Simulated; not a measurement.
# Al₂H₆O₂: Born-Oppenheimer dynamics

What does Al₂H₆O₂ do in its first 10 fs with a Langevin thermostat, with the temperature set to 500 K?

Program: an electronic-structure code, Gaussian basis. Level of theory: PBE/def2-SVP. These are calculated values, not measurements.

### 1 The geometry

The structure was relaxed beforehand with PBE0-D4 in a triple-zeta def2 set.

10 atoms, charge 0, spin multiplicity 1.

Atoms are counted from 1 here; the program's logs count them from 0.

Bond lengths: O1–Al2 1.857 Å, O1–Al4 1.857 Å, O1–H5 0.957 Å, Al2–O3 1.857 Å, Al2–H6 1.585 Å, Al2–H7 1.585 Å, O3–Al4 1.857 Å, O3–H8 0.957 Å, Al4–H9 1.585 Å, Al4–H10 1.585 Å. Angles: Al2–O1–Al4 98.5°, Al2–O1–H5 122.7°, Al4–O1–H5 122.7°, O1–Al2–O3 81.5°, O1–Al2–H6 109.0°, O1–Al2–H7 113.8°, O3–Al2–H6 113.8°, O3–Al2–H7 109.0°, H6–Al2–H7 122.5°, Al2–O3–Al4 98.5°, Al2–O3–H8 122.7°, Al4–O3–H8 122.7°, O1–Al4–O3 81.5°, O1–Al4–H9 113.8°, O1–Al4–H10 109.0°, O3–Al4–H9 109.0°, O3–Al4–H10 113.8°, H9–Al4–H10 122.5°.

### 2 Dynamics

Input file in.yaml:

```yaml
crystal:
  periodic: [false, false, false]
  atoms:
    - {symbol: O, position_ang: [-1.053695, 0.527767, -0.283599]}
    - {symbol: Al, position_ang: [-0.621484, -0.663689, 1.073911]}
    - {symbol: O, position_ang: [1.053584, -0.527987, 0.283385]}
    - {symbol: Al, position_ang: [0.621477, 0.663832, -1.073841]}
    - {symbol: H, position_ang: [-1.861651, 0.460439, -0.792814]}
    - {symbol: H, position_ang: [-1.348257, -2.045670, 0.799408]}
    - {symbol: H, position_ang: [-0.568705, -0.001391, 2.513356]}
    - {symbol: H, position_ang: [1.861706, -0.461125, 0.792394]}
    - {symbol: H, position_ang: [1.348032, 2.045800, -0.798685]}
    - {symbol: H, position_ang: [0.569014, 0.002034, -2.513525]}
basis:
  gaussian: {orbitals: def2-SVP}
hamiltonian: {xc: {name: PBE}}
md: {timestep: 0.5 fs, n_steps: 20, ensemble: nvt_langevin, temperature: 500, initial_velocities: maxwell_boltzmann, friction: 0.01, seed: 353}
```

Command:

```sh
$ dft run in.yaml --threads 4 --pin off --events-out ev --progress --plain --max-ram 10444MiB
```

Log, shortened:

```text
Functional definition: PBE
  name "PBE"
  cite "Perdew, Burke & Ernzerhof, Phys. Rev. Lett. 77, 3865 (1996) doi:10.1103/PhysRevLett.77.3865"
  parent pbe
[...]
1020 factors; their error is unknown
[...]
mean field -17370.15247395 eV, -638.3413295056 hartree, gradient 5.7e-5 eV, S^2 0.000000; 0 other end points of the search recorded, 0 dependent functions left out
[...]
reference -17370.15252173 eV, -638.3413312613 hartree; 24, 24 occupied and 70, 70 virtual orbitals, 1020 factors
md step     0: t =     0.00 fs  T =   450.0 K  F+E_penalty+E_count = -17370.15247395 eV  E_kin = 0.581670 eV  (23 SCF iters)
[...]
md step     5: t =     2.50 fs  T =   437.1 K  F+E_penalty+E_count = -17370.10975250 eV  E_kin = 0.564991 eV  (27 SCF iters)
[...]
md step    10: t =     5.00 fs  T =   397.5 K  F+E_penalty+E_count = -17370.07817416 eV  E_kin = 0.513837 eV  (27 SCF iters)
[...]
md step    15: t =     7.50 fs  T =   429.1 K  F+E_penalty+E_count = -17370.08380422 eV  E_kin = 0.554668 eV  (27 SCF iters)
[...]
md step    19: t =     9.50 fs  T =   373.7 K  F+E_penalty+E_count = -17370.00838563 eV  E_kin = 0.483084 eV  (27 SCF iters)
[...]
md step    20: t =    10.00 fs  T =   350.3 K  F+E_penalty+E_count = -17369.98894432 eV  E_kin = 0.452744 eV  (25 SCF iters)
Total energy: -17369.98899157 eV, -638.3353216389 hartree
Atom 0 at    -1.050538     0.608371    -0.215783 Å, force     0.860991    -0.467208     0.506154 eV/Å
Atom 1 at    -0.672907    -0.688720     1.116519 Å, force     0.357848    -0.270631    -0.150812 eV/Å
Atom 2 at     1.087234    -0.561732     0.268005 Å, force    -0.937533     0.622355    -0.290211 eV/Å
Atom 3 at     0.666062     0.691466    -1.123459 Å, force    -0.703928    -0.015621     0.071923 eV/Å
Atom 4 at    -1.914302     0.507123    -0.622623 Å, force    -0.495989     0.116917    -0.577113 eV/Å
Atom 5 at    -1.275036    -2.218431     0.806538 Å, force     0.189008     0.785105     0.111691 eV/Å
Atom 6 at    -0.778998     0.023434     2.576914 Å, force     0.136835    -0.247831    -0.290878 eV/Å
Atom 7 at     1.956573    -0.813230     0.598532 Å, force     0.312057    -0.095953     0.177277 eV/Å
Atom 8 at     1.263515     2.198832    -1.017856 Å, force     0.084699    -0.417316     0.161742 eV/Å
Atom 9 at     0.422369     0.031209    -2.587084 Å, force     0.196013    -0.009816     0.280227 eV/Å
Dipole moment:     0.121599    -0.116225     0.032195 e Å
```

Run time: 29 s. Hardware: 4 threads of Arm Neoverse N1, shared host; peak memory 0.46 GiB.

### 3 The trajectory

Step by step, with energies from the first frame:

```tsv
time (fs)	T (K)	potential (meV)	Al2–H6 (Å)
0.0	450	0.0	1.585
0.5	461	-3.2	1.571
1.0	455	-2.2	1.558
1.5	439	6.5	1.545
2.0	467	22.5	1.533
2.5	437	42.7	1.523
3.0	375	62.2	1.517
3.5	352	77.4	1.513
4.0	358	85.6	1.513
4.5	390	83.6	1.516
5.0	398	74.3	1.522
5.5	424	60.4	1.531
6.0	429	49.3	1.543
6.5	437	46.6	1.556
7.0	420	53.7	1.570
7.5	429	68.7	1.587
8.0	410	88.4	1.606
8.5	408	107.7	1.624
9.0	405	125.6	1.641
9.5	374	144.1	1.658
10.0	350	163.5	1.673
```

Positions (Å) and forces (eV/Å) at 10.0 fs:

```xyz
10

O    -1.051    0.608   -0.216    0.861   -0.467    0.506
Al   -0.673   -0.689    1.117    0.358   -0.271   -0.151
O     1.087   -0.562    0.268   -0.938    0.622   -0.290
Al    0.666    0.691   -1.123   -0.704   -0.016    0.072
H    -1.914    0.507   -0.623   -0.496    0.117   -0.577
H    -1.275   -2.218    0.807    0.189    0.785    0.112
H    -0.779    0.023    2.577    0.137   -0.248   -0.291
H     1.957   -0.813    0.599    0.312   -0.096    0.177
H     1.264    2.199   -1.018    0.085   -0.417    0.162
H     0.422    0.031   -2.587    0.196   -0.010    0.280
```

### 4 Outcome

| quantity | value |
| --- | --- |
| length | 20 steps of 0.5 fs |
| temperature, first and last frame | 450, 350 K |
| temperature, second half | mean 407 K, from 350 to 437 K |
| swing of the potential | 167 meV |
| range of Al2–H6 | 1.513 to 1.673 Å |

In words: The temperature starts at 450 K and ranges from 350 to 467 K; in so small a system it swings widely. Al2–H6 swings most, by 0.16 Å; no bond breaks. A run of 10 fs gives no averages.
